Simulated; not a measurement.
# AlAs (singlet): from Hartree-Fock to the top rungs at distance Al1–As2 = 3.037 Å, cc-pVDZ

How much of the correlation energy of AlAs (singlet) does each wave-function method recover here?

Method: cc-pVDZ, core rule «outside noble gas», up to 19 orbitals frozen; program: unnamed code, Gaussian basis.

The runs, in order: UHF; CCSD(T) on RHF; CCSD(T) on UHF; BCCD(T) on RHF; CISD; CCSDT(Q) on RHF; CCSDT(Q) on UHF; CCSDTQ on RHF; CASSCF and MRCISD+Q, 2 electrons in 2 orbitals; CASSCF and NEVPT2, 2 electrons in 2 orbitals; CASSCF and MRCISD+Q, 8 electrons in 8 orbitals; CASSCF and NEVPT4(SD), 8 electrons in 8 orbitals; CASSCF and NEVPT2, 8 electrons in 8 orbitals.

30 further runs of the same task are left out: 6 for a known fault of the program, 20 that didn't finish, 4 set aside as unsound or not needed.

## 1. The geometry

The geometry derives from a PBE0/def2-TZVP stationary point (not a proven minimum). One bond is set to the value named and the two fragments are kept rigid. No spin-orbit coupling is included. The filled d shell of As may be among the frozen orbitals whatever the setting's name suggests; the logs give the count.

2 atoms, charge 0, spin multiplicity 1.

Atoms are counted from 1 here; the program's logs count them from 0.

No contacts short enough for the rule that draws bonds.

Coordinates:

```
atom   x (Å)   y (Å)   z (Å)
 Al1  0.0000  0.0000  0.0000
 As2  0.0000  0.0000  3.0370
```

In the tables R marks a restricted determinant and U an unrestricted one; 'pair' is the active space of 2 electrons in 2 orbitals; 'valence' is the active space of 8 electrons in 8 orbitals; energies count from the table's Hartree-Fock row.

## 2. UHF

The input, in.yaml:

```yaml
crystal:
  periodic: [false, false, false]
  atoms:
    - {symbol: Al, position_ang: [0.000000, 0.000000, 0.000000]}
    - {symbol: As, position_ang: [0.000000, 0.000000, 3.037000]}
basis:
  gaussian: {orbitals: cc-pVDZ}
magnetization: {spin_polarized: true, initial_magnetization: 0}
hamiltonian: {xc: hf}
output: {orbitals: {seedname: orbitals}}
```

On the command line:

```console
$ dft run in.yaml --threads 1 --pin off --events-out ev --progress --plain --max-ram 2393MiB
```

Log:

```text
Functional definition: HF
  name "HF"
  cite "Fock, Z. Phys. 61, 126 (1930) doi:10.1007/BF01340294"
  parent pbe
  exchange = exact_x
  correlation = 0
511 factors; integrals over basis functions are off by at most 8.8e-4 eV
mean field evaluation 1: about -67371.4980 eV, gradient 1.1e1 eV
mean field evaluation 2: about -67371.4987 eV, gradient 1.1e1 eV
mean field evaluation 4: about -67373.6696 eV, gradient 1.1e0 eV
mean field evaluation 8: about -67373.7068 eV, gradient 7.2e-3 eV
mean field evaluation 16: about -67373.8743 eV, gradient 8.7e-1 eV
mean field evaluation 32: about -67371.4980 eV, gradient 1.1e1 eV
mean field evaluation 64: about -67376.3790 eV, gradient 7.9e-1 eV
mean field evaluation 96: about -67375.8908 eV, gradient 3.2e0 eV
mean field evaluation 128: about -67376.3926 eV, gradient 3.1e0 eV
mean field evaluation 160: about -67375.3590 eV, gradient 1.0e0 eV
mean field evaluation 192: about -67374.2689 eV, gradient 1.2e0 eV
mean field evaluation 224: about -67373.7065 eV, gradient 6.9e-4 eV
mean field evaluation 256: about -67374.7463 eV, gradient 3.7e0 eV
mean field -67376.49237035 eV, -2476.0404251835 hartree, gradient 8.7e-6 eV, S^2 1.018309; 9 other end points of the search recorded, 0 dependent functions left out
reference -67376.49237035 eV, -2476.0404251835 hartree; 23, 23 occupied and 22, 22 virtual orbitals, 511 factors
Total energy: -67376.49237035 eV, -2476.0404251835 hartree
```

Run time: 5 s. Hardware: 1 thread of Arm Neoverse V1, shared host.

From the report: ⟨S²⟩ of the determinant 1.018 (pure singlet: 0.00). The determinant is far from a pure spin state, so its energy mixes those of several spin states (harmless only where they are near-degenerate, as at dissociation).

The unrestricted solution breaks the spin symmetry, so the restricted determinant is unstable here.

## 3. CCSD(T) on RHF

The input, in.yaml:

```yaml
crystal:
  periodic: [false, false, false]
  atoms:
    - {symbol: Al, position_ang: [0.000000, 0.000000, 0.000000]}
    - {symbol: As, position_ang: [0.000000, 0.000000, 3.037000]}
basis:
  gaussian: {orbitals: cc-pVDZ}
magnetization: {spin_polarized: false}
correlation: {method: ccsd_t, electrons: outside_noble_gas}
```

Launched as before.

Log, cut to the lines that bear on the results:

```text
Functional definition: HF
  name "HF"
  cite "Fock, Z. Phys. 61, 126 (1930) doi:10.1007/BF01340294"
  parent pbe
[...]
511 factors; integrals over basis functions are off by at most 8.8e-4 eV
[...]
mean field -67375.17630420 eV, -2475.9920606445 hartree, gradient 2.4e-6 eV, S^2 0.000000; 12 other end points of the search recorded, 0 dependent functions left out; unrestricted orbitals would lower it
[...]
determinant -67375.17630420 eV, -2475.9920606445 hartree, with singles and doubles -67379.39951381 eV, -2476.1472607351 hartree
determinant -67373.70649582 eV, -2475.9380461829 hartree, with singles and doubles -67378.36622911 eV, -2476.1092882228 hartree
[...]
unrestricted determinant -67376.49237035 eV, -2476.0404251835 hartree, S^2 1.0183
19 core orbitals not correlated: weight in the atoms' cores, before any rotation towards them, 1.000 or more for the frozen orbitals, at most 0.000 for the correlated occupied ones
reference -67375.17630420 eV, -2475.9920606445 hartree; 4, 4 occupied and 22, 22 virtual orbitals, 511 factors
second order -3.22748093 eV of doubles, -0.00000000 eV of singles
cycle   1  -4.22589417 eV  change   -2.7e-3 eV  update   8.3e-3
[...]
cycle  11  -4.24674042 eV  change   -8.3e-6 eV  update   9.7e-6
perturbative correction -0.20826879 eV, -0.0076537368 hartree
Total energy: -67379.63131340 eV, -2476.1557792130 hartree
```

Run time: 9 s. Hardware: 1 thread of Arm Neoverse V1, shared host.

From the report: correlation -4.4550 eV; T1 0.027; largest double amplitude 0.19.

## 4. CCSD(T) on UHF

Edit in.yaml of step 3 so:

```diff
@@ -7,3 +7,3 @@
   gaussian: {orbitals: cc-pVDZ}
-magnetization: {spin_polarized: false}
+magnetization: {spin_polarized: true, initial_magnetization: 0}
 correlation: {method: ccsd_t, electrons: outside_noble_gas}
```

Launched as before.

Log, cut to the lines that bear on the results:

```text
Functional definition: HF
  name "HF"
  cite "Fock, Z. Phys. 61, 126 (1930) doi:10.1007/BF01340294"
  parent pbe
[...]
511 factors; integrals over basis functions are off by at most 8.8e-4 eV
[...]
mean field -67376.49237035 eV, -2476.0404251835 hartree, gradient 2.6e-6 eV, S^2 1.018309; 24 other end points of the search recorded, 0 dependent functions left out
determinant -67376.49237035 eV, -2476.0404251835 hartree, with singles and doubles -67380.28458460 eV, -2476.1797864869 hartree
determinant -67375.91212988 eV, -2476.0191017397 hartree, with singles and doubles -67379.50618639 eV, -2476.1511808801 hartree
determinant -67375.76211232 eV, -2476.0135886961 hartree, with singles and doubles -67379.47131506 eV, -2476.1498993826 hartree
determinant -67375.73191102 eV, -2476.0124788188 hartree, with singles and doubles -67379.56002162 eV, -2476.1531592885 hartree
[...]
determinant -67373.84150192 eV, -2475.9430075656 hartree, with singles and doubles -67377.54230260 eV, -2476.0790094821 hartree
determinant -67373.70649582 eV, -2475.9380461829 hartree, with singles and doubles -67378.36548203 eV, -2476.1092607680 hartree
19 core orbitals not correlated: weight in the atoms' cores, before any rotation towards them, 1.000 or more for the frozen orbitals, at most 0.000 for the correlated occupied ones
reference -67376.49237035 eV, -2476.0404251835 hartree; 4, 4 occupied and 22, 22 virtual orbitals, 511 factors
second order -2.81902072 eV of doubles, -0.00000000 eV of singles
cycle   1  -3.79527089 eV  change   -3.1e-3 eV  update   7.9e-3
[...]
cycle  12  -3.82513699 eV  change   -1.3e-6 eV  update   2.3e-6
perturbative correction -0.22300508 eV, -0.0081952854 hartree
WARN: the results are in doubt because among natural orbitals the method converges to other amplitudes
Total energy: -67380.54051242 eV, -2476.1891916605 hartree
In doubt: among natural orbitals the method converges to other amplitudes
```

Wall time 25 s (1 thread of Arm Neoverse V1, shared host).

From the report: ⟨S²⟩ of the determinant 1.018 (pure singlet: 0.00); correlation -4.0481 eV; T1 0.023; largest double amplitude 0.20. The determinant is far from a pure spin state, so its energy mixes those of several spin states (harmless only where they are near-degenerate, as at dissociation). The program marks this result as in doubt; its last lines say why.

## 5. BCCD(T) on RHF

The input, in.yaml:

```yaml
crystal:
  periodic: [false, false, false]
  atoms:
    - {symbol: Al, position_ang: [0.000000, 0.000000, 0.000000]}
    - {symbol: As, position_ang: [0.000000, 0.000000, 3.037000]}
basis:
  gaussian: {orbitals: cc-pVDZ}
magnetization: {spin_polarized: false}
correlation: {method: bccd_t, electrons: outside_noble_gas}
```

The command is unchanged.

Log, cut to the lines that bear on the results:

```text
Functional definition: HF
  name "HF"
  cite "Fock, Z. Phys. 61, 126 (1930) doi:10.1007/BF01340294"
  parent pbe
[...]
511 factors; integrals over basis functions are off by at most 8.8e-4 eV
[...]
mean field -67375.17630420 eV, -2475.9920606445 hartree, gradient 2.4e-6 eV, S^2 0.000000; 12 other end points of the search recorded, 0 dependent functions left out; unrestricted orbitals would lower it
[...]
determinant -67375.17630420 eV, -2475.9920606445 hartree, with singles and doubles -67379.39951381 eV, -2476.1472607351 hartree
determinant -67373.70649582 eV, -2475.9380461829 hartree, with singles and doubles -67378.36622911 eV, -2476.1092882228 hartree
[...]
unrestricted determinant -67376.49237035 eV, -2476.0404251835 hartree, S^2 1.0183
19 core orbitals not correlated: weight in the atoms' cores, before any rotation towards them, 1.000 or more for the frozen orbitals, at most 0.000 for the correlated occupied ones
reference -67375.17630420 eV, -2475.9920606445 hartree; 4, 4 occupied and 22, 22 virtual orbitals, 511 factors
second order -3.22748093 eV of doubles, -0.00000000 eV of singles
cycle   1  -4.21078791 eV  change    1.2e-2 eV  update   1.9e-2
[...]
cycle  13  -4.22954302 eV  change    1.5e-6 eV  update   7.2e-6
perturbative correction -0.22205782 eV, -0.0081604744 hartree
Total energy: -67379.62790504 eV, -2476.1556539581 hartree
```

Wall time 9 s (1 thread of Arm Neoverse V1, shared host).

From the report: correlation -4.4516 eV; largest double amplitude 0.22.

## 6. CISD

Edit in.yaml of step 5 so:

```diff
@@ -7,3 +7,2 @@
   gaussian: {orbitals: cc-pVDZ}
-magnetization: {spin_polarized: false}
-correlation: {method: bccd_t, electrons: outside_noble_gas}
+correlation: {active_space: {ras: {orbitals: [4, 0, 22], electrons: 8, max_holes: 2, max_particles: 2}, fixed_orbitals: true}}
```

Launched as before.

Log, cut to the lines that bear on the results:

```text
Functional definition: HF
  name "HF"
  cite "Fock, Z. Phys. 61, 126 (1930) doi:10.1007/BF01340294"
  parent pbe
[...]
511 factors; integrals over basis functions are off by at most 8.8e-4 eV
[...]
mean field -67375.17630420 eV, -2475.9920606445 hartree, gradient 2.4e-6 eV, S^2 0.000000; 12 other end points of the search recorded, 0 dependent functions left out
reference -67375.17630420 eV, -2475.9920606445 hartree; 23, 23 occupied and 22, 22 virtual orbitals, 511 factors
state -67379.02350220 eV, -2476.1334425633 hartree
Total energy: -67379.02350220 eV, -2476.1334425633 hartree
```

It took 3.1 s on 1 thread of Arm Neoverse V1, shared host.

From the report: 2,923 determinants.

## 7. CCSDT(Q) on RHF

The input, in.yaml:

```yaml
crystal:
  periodic: [false, false, false]
  atoms:
    - {symbol: Al, position_ang: [0.000000, 0.000000, 0.000000]}
    - {symbol: As, position_ang: [0.000000, 0.000000, 3.037000]}
basis:
  gaussian: {orbitals: cc-pVDZ}
magnetization: {spin_polarized: false}
correlation: {method: ccsdt_q, electrons: outside_noble_gas}
```

Same command.

Log, cut to the lines that bear on the results:

```text
Functional definition: HF
  name "HF"
  cite "Fock, Z. Phys. 61, 126 (1930) doi:10.1007/BF01340294"
  parent pbe
[...]
845 factors; integrals over basis functions are off by at most 2.2e-7 eV
[...]
mean field -67375.17630715 eV, -2475.9920607529 hartree, gradient 6.0e-6 eV, S^2 0.000000; 12 other end points of the search recorded, 0 dependent functions left out; unrestricted orbitals would lower it
[...]
determinant -67375.17630715 eV, -2475.9920607529 hartree, with singles and doubles -67379.39952827 eV, -2476.1472612667 hartree
determinant -67373.70652548 eV, -2475.9380472731 hartree, with singles and doubles -67378.36625826 eV, -2476.1092892941 hartree
[...]
unrestricted determinant -67376.49237718 eV, -2476.0404254346 hartree, S^2 1.0183
19 core orbitals not correlated: weight in the atoms' cores, before any rotation towards them, 1.000 or more for the frozen orbitals, at most 0.000 for the correlated occupied ones
reference -67375.17630715 eV, -2475.9920607529 hartree; 4, 4 occupied and 22, 22 virtual orbitals, 845 factors
second order -3.22750798 eV of doubles, -0.00000000 eV of singles
cycle   1  -3.82519373 eV  change   -6.0e-1 eV  update   1.1e-1
[...]
cycle  41  -4.61727428 eV  change    4.1e-7 eV  update   1.6e-7
perturbative correction -0.06354885 eV, -0.0023353771 hartree
WARN: these amplitudes may be one of several solutions (largest doubles amplitude 0.67, level shift 0.00 eV)
Total energy: -67379.85713027 eV, -2476.1640778300 hartree
```

Wall time 13 s (1 thread of Arm Neoverse V1, shared host).

From the report: correlation -4.6808 eV; T1 0.028; largest double amplitude 0.67. The report flags that the cluster equations may have other roots.

## 8. CCSDT(Q) on UHF

Edit in.yaml of step 7 so:

```diff
@@ -7,3 +7,3 @@
   gaussian: {orbitals: cc-pVDZ}
-magnetization: {spin_polarized: false}
+magnetization: {spin_polarized: true, initial_magnetization: 0}
 correlation: {method: ccsdt_q, electrons: outside_noble_gas}
```

The command is unchanged.

Log, cut to the lines that bear on the results:

```text
Functional definition: HF
  name "HF"
  cite "Fock, Z. Phys. 61, 126 (1930) doi:10.1007/BF01340294"
  parent pbe
[...]
845 factors; integrals over basis functions are off by at most 2.2e-7 eV
[...]
mean field -67376.49237719 eV, -2476.0404254349 hartree, gradient 1.2e-6 eV, S^2 1.018309; 29 other end points of the search recorded, 0 dependent functions left out
determinant -67376.49237719 eV, -2476.0404254349 hartree, with singles and doubles -67380.28459655 eV, -2476.1797869261 hartree
determinant -67375.91214271 eV, -2476.0191022109 hartree, with singles and doubles -67379.50619661 eV, -2476.1511812557 hartree
determinant -67375.76213412 eV, -2476.0135894972 hartree, with singles and doubles -67379.47132407 eV, -2476.1498997137 hartree
determinant -67375.73192265 eV, -2476.0124792459 hartree, with singles and doubles -67379.56003386 eV, -2476.1531597383 hartree
[...]
determinant -67373.70652548 eV, -2475.9380472731 hartree, with singles and doubles -67378.36551076 eV, -2476.1092618239 hartree
determinant -67373.38426234 eV, -2475.9262043211 hartree, with singles and doubles -67377.46821379 eV, -2476.0762867686 hartree
19 core orbitals not correlated: weight in the atoms' cores, before any rotation towards them, 1.000 or more for the frozen orbitals, at most 0.000 for the correlated occupied ones
reference -67376.49237719 eV, -2476.0404254349 hartree; 4, 4 occupied and 22, 22 virtual orbitals, 845 factors
second order -2.81904212 eV of doubles, -0.00000000 eV of singles
cycle   1  -3.39973402 eV  change   -5.8e-1 eV  update   9.8e-2
[...]
cycle  30  -4.33591508 eV  change   -4.9e-8 eV  update   1.4e-7
perturbative correction -0.06787707 eV, -0.0024944362 hartree
WARN: the results are in doubt because among natural orbitals full CI differs from the method by +1.190 eV
Total energy: -67380.89616933 eV, -2476.2022618112 hartree
In doubt: among natural orbitals full CI differs from the method by +1.190 eV
```

Run time: 48 s. Hardware: 1 thread of Arm Neoverse V1, shared host.

From the report: ⟨S²⟩ of the determinant 1.018 (pure singlet: 0.00); correlation -4.4038 eV; T1 0.023; largest double amplitude 0.58. The determinant is far from a pure spin state, so its energy mixes those of several spin states (harmless only where they are near-degenerate, as at dissociation). The program marks this result as in doubt; its last lines say why.

## 9. CCSDTQ on RHF

The input, in.yaml:

```yaml
crystal:
  periodic: [false, false, false]
  atoms:
    - {symbol: Al, position_ang: [0.000000, 0.000000, 0.000000]}
    - {symbol: As, position_ang: [0.000000, 0.000000, 3.037000]}
basis:
  gaussian: {orbitals: cc-pVDZ}
magnetization: {spin_polarized: false}
correlation: {method: ccsdtq, electrons: outside_noble_gas}
```

The command is unchanged.

Log, cut to the lines that bear on the results:

```text
Functional definition: HF
  name "HF"
  cite "Fock, Z. Phys. 61, 126 (1930) doi:10.1007/BF01340294"
  parent pbe
[...]
845 factors; integrals over basis functions are off by at most 2.2e-7 eV
[...]
mean field -67375.17630715 eV, -2475.9920607529 hartree, gradient 6.0e-6 eV, S^2 0.000000; 12 other end points of the search recorded, 0 dependent functions left out; unrestricted orbitals would lower it
[...]
determinant -67375.17630715 eV, -2475.9920607529 hartree, with singles and doubles -67379.39952827 eV, -2476.1472612667 hartree
determinant -67373.70652548 eV, -2475.9380472731 hartree, with singles and doubles -67378.36625826 eV, -2476.1092892941 hartree
[...]
unrestricted determinant -67376.49237718 eV, -2476.0404254346 hartree, S^2 1.0183
19 core orbitals not correlated: weight in the atoms' cores, before any rotation towards them, 1.000 or more for the frozen orbitals, at most 0.000 for the correlated occupied ones
reference -67375.17630715 eV, -2475.9920607529 hartree; 4, 4 occupied and 22, 22 virtual orbitals, 845 factors
second order -3.22750798 eV of doubles, -0.00000000 eV of singles
cycle   1  -3.82519373 eV  change   -6.0e-1 eV  update   1.1e-1
[...]
cycle  50  -4.67417866 eV  change   -8.9e-8 eV  update   3.1e-7
WARN: these amplitudes may be one of several solutions (largest doubles amplitude 0.77, level shift 0.00 eV)
Total energy: -67379.85048581 eV, -2476.1638336505 hartree
```

Run time: 76 s. Hardware: 1 thread of Arm Neoverse V1, shared host.

From the report: correlation -4.6742 eV; T1 0.027; largest double amplitude 0.77. The report flags that the cluster equations may have other roots.

## 10. CASSCF and MRCISD+Q, 2 electrons in 2 orbitals

Edit in.yaml of step 9 so:

```diff
@@ -7,3 +7,2 @@
   gaussian: {orbitals: cc-pVDZ}
-magnetization: {spin_polarized: false}
-correlation: {method: ccsdtq, electrons: outside_noble_gas}
+correlation: {method: fic_mrcisd_q, electrons: outside_noble_gas, active_space: {window: {electrons: 2, orbitals: 2}}}
```

Same command.

Log, cut to the lines that bear on the results:

```text
Functional definition: HF
  name "HF"
  cite "Fock, Z. Phys. 61, 126 (1930) doi:10.1007/BF01340294"
  parent pbe
[...]
511 factors; integrals over basis functions are off by at most 8.8e-4 eV
[...]
mean field -67375.17630420 eV, -2475.9920606445 hartree, gradient 2.4e-6 eV, S^2 0.000000; 12 other end points of the search recorded, 0 dependent functions left out; unrestricted orbitals would lower it
reference -67375.17630420 eV, -2475.9920606445 hartree; 23, 23 occupied and 22, 22 virtual orbitals, 511 factors
state -67375.71134225 eV, -2476.0117229302 hartree
contracted CI cycle   1: correlation 0.00000000 eV, 0.0000000000 hartree, residual 1.15e1 eV
contracted CI cycle   2: correlation -3.50366547 eV, -0.1287573311 hartree, residual 2.01e0 eV
contracted CI cycle   3: correlation -3.64226607 eV, -0.1338508094 hartree, residual 6.36e-1 eV
[...]
contracted CI cycle   7: correlation -3.49591724 eV, -0.1284725889 hartree, residual 9.19e-2 eV
contracted CI cycle   8: correlation -3.49627562 eV, -0.1284857592 hartree, residual 4.32e-2 eV
contracted CI cycle   9: correlation -3.49634530 eV, -0.1284883200 hartree, residual 2.11e-2 eV
contracted CI cycle  10: correlation -3.49636243 eV, -0.1284889495 hartree, residual 1.03e-2 eV
contracted CI cycle  11: correlation -3.49636839 eV, -0.1284891683 hartree, residual 6.92e-3 eV
contracted CI cycle  12: correlation -3.49637042 eV, -0.1284892431 hartree, residual 3.23e-3 eV
contracted CI cycle  13: correlation -3.49637087 eV, -0.1284892594 hartree, residual 1.54e-3 eV
contracted CI cycle  14: correlation -3.49637096 eV, -0.1284892628 hartree, residual 6.13e-4 eV
state -67375.61107269 eV, -2476.0080380920 hartree; corrected -67379.59894700 eV, -2476.1545897696 hartree
state -67375.71134225 eV, -2476.0117229302 hartree; corrected -67379.84040779 eV, -2476.1634632900 hartree
[...]
Total energy: -67379.84040779 eV, -2476.1634632900 hartree
```

It took 8 s on 1 thread of Arm Neoverse V1, shared host.

From the report: 2 determinants; active occupations 1.00, 1.00.

## 11. CASSCF and NEVPT2, 2 electrons in 2 orbitals

The input, in.yaml:

```yaml
crystal:
  periodic: [false, false, false]
  atoms:
    - {symbol: Al, position_ang: [0.000000, 0.000000, 0.000000]}
    - {symbol: As, position_ang: [0.000000, 0.000000, 3.037000]}
basis:
  gaussian: {orbitals: cc-pVDZ}
correlation: {method: sc_nevpt2, electrons: outside_noble_gas, active_space: {window: {electrons: 2, orbitals: 2}}}
```

Launched as before.

Log, cut to the lines that bear on the results:

```text
Functional definition: HF
  name "HF"
  cite "Fock, Z. Phys. 61, 126 (1930) doi:10.1007/BF01340294"
  parent pbe
[...]
511 factors; integrals over basis functions are off by at most 8.8e-4 eV
[...]
mean field -67375.17630420 eV, -2475.9920606445 hartree, gradient 2.4e-6 eV, S^2 0.000000; 12 other end points of the search recorded, 0 dependent functions left out; unrestricted orbitals would lower it
reference -67375.17630420 eV, -2475.9920606445 hartree; 23, 23 occupied and 22, 22 virtual orbitals, 511 factors
state -67375.71134225 eV, -2476.0117229302 hartree
state -67375.71134225 eV, -2476.0117229302 hartree; corrected -67378.86195918 eV, -2476.1275059668 hartree
state -67375.51304424 eV, -2476.0044356128 hartree
state -67375.51304424 eV, -2476.0044356128 hartree; corrected -67378.47647605 eV, -2476.1133397230 hartree
state -67375.71134225 eV, -2476.0117229302 hartree; corrected -67378.86195918 eV, -2476.1275059668 hartree
state -67375.61107269 eV, -2476.0080380920 hartree
state -67375.61107269 eV, -2476.0080380920 hartree; corrected -67378.42244738 eV, -2476.1113542060 hartree
state -67375.71134225 eV, -2476.0117229302 hartree; corrected -67378.86195918 eV, -2476.1275059668 hartree
[...]
Total energy: -67378.86195918 eV, -2476.1275059668 hartree
```

Run time: 7.5 s. Hardware: 1 thread of Arm Neoverse V1, shared host.

From the report: 2 determinants; active occupations 1.00, 1.00.

(Continued in part 2 of 2.)
